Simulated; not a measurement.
Runs of the program on CuO2. It takes space group Cmcm (No. 63, orthorhombic). Conventional cell: a = 2.825 Å, b = 10.421 Å, c = 4.343 Å, α = 90.00°, β = 90.00°, γ = 90.00°. Around Cu (site symmetry m2m) lie 4 O at 1.86 to 1.90 Å. Around O (site symmetry m2m) lie 2 Cu at 1.90 Å. O (site symmetry m2m) is surrounded by 2 Cu at 1.86 Å. The cell comes from a database or a generator and needn't be the stable form of this composition.

```tsv
task	level	U	cell	k mesh	cutoff (eV)	points for each segment of the path	hubbard projectors	double counting	gap on the mesh (eV)	pressure (GPa)	relaxed volume (Å³/atom)	largest force (eV/Å)
relaxation of cell and atoms	PBEsol	-	relaxed	10 × 10 × 6	420	-	-	-	none	0.0	9.30	-
band structure	LDA	-	as given	10 × 10 × 6	420	14	-	-	none	-14.9	-	0.79
relaxation of cell and atoms	PBEsol+U	Cu d U = 2 eV	relaxed	10 × 10 × 6	420	-	ortho-atomic (the default)	fll (the default)	none	0.0	9.48	-
band structure	PBEsol	-	as given	10 × 10 × 6	420	14	-	-	none	-8.7	-	0.52
band structure	r2SCAN	-	as given	10 × 10 × 6	500	14	-	-	none	-9.3	-	0.56
density of states	PBEsol	-	as given	8 × 8 × 6	420	-	-	-	none	-8.7	-	(b)
band structure	PBE	-	as given	10 × 10 × 6	420	14	-	-	none	-1.7	-	0.25
relaxation of cell and atoms	r2SCAN	-	relaxed	10 × 10 × 6	500	-	-	-	none	0.0	9.68	-
relaxation of cell and atoms	PBEsol+U	Cu d U = 1 eV	relaxed	10 × 10 × 6	420	-	ortho-atomic (the default)	fll (the default)	none	0.0	9.37	-
relaxation of cell and atoms	LDA	-	relaxed	10 × 10 × 6	420	-	-	-	none	0.0	8.77	-
relaxation of cell and atoms	PBE	-	relaxed	10 × 10 × 6	420	-	-	-	none	0.0	(a)	-
```

Alike in all rows: potentials or basis built-in PAW; no spin polarisation; smearing fermi-dirac 0.05 eV.

**Question.** Estimate the missing entries.

**Answer.** (a) 10.46; (b) 0.51.

Caveats: the run has no spin polarisation; semilocal functionals often make such compounds metallic where correlation or magnetic order opens a gap, which also shifts bond lengths (some runs); the PAW data sets come from PBE, with cores solved anew for the run's functional, which leaves a small shift of forces and pressure (some runs); the plane-wave basis is chosen anew once the cell has moved, so the energies of steps on either side of that aren't comparable (some runs); U without spin polarisation on a metal has little footing (some runs); the density of states is complete only up to the lowest level of the last band computed (some runs); the volume moved by over 15 % (some runs).

A k mesh can miss the band edges.

A gap of «none» marks a metal or a gap under the smearing width.

Not every run made on this cell is shown here.

Cost: 11 timed runs behind this (inputs of 6 atoms) took 13 s to 10 min of wall time each (median 2.1 min), on 1 to 2 threads of various AMD EPYC, Arm Neoverse and Intel Xeon processors. Among them: PBE band structure, 19 s on 2 threads; r2SCAN band structure, 40 s on 2 threads; PBEsol band structure, 47 s on one thread; r2SCAN cell relaxation, 3.1 min on 2 threads; LDA cell relaxation, 3.8 min on 2 threads; PBEsol+U cell relaxation (2 runs), 7.9 to 10 min each on 2 threads. Launch command of the longest: `dft run input.yaml --threads 2 --pin off --max-ram 5632MiB --backend cpu --events-out ev --progress --plain --runs-dir out`. The times give a sense of scale, and aren't a controlled comparison. The hosts were shared with other jobs. The program was a development build.
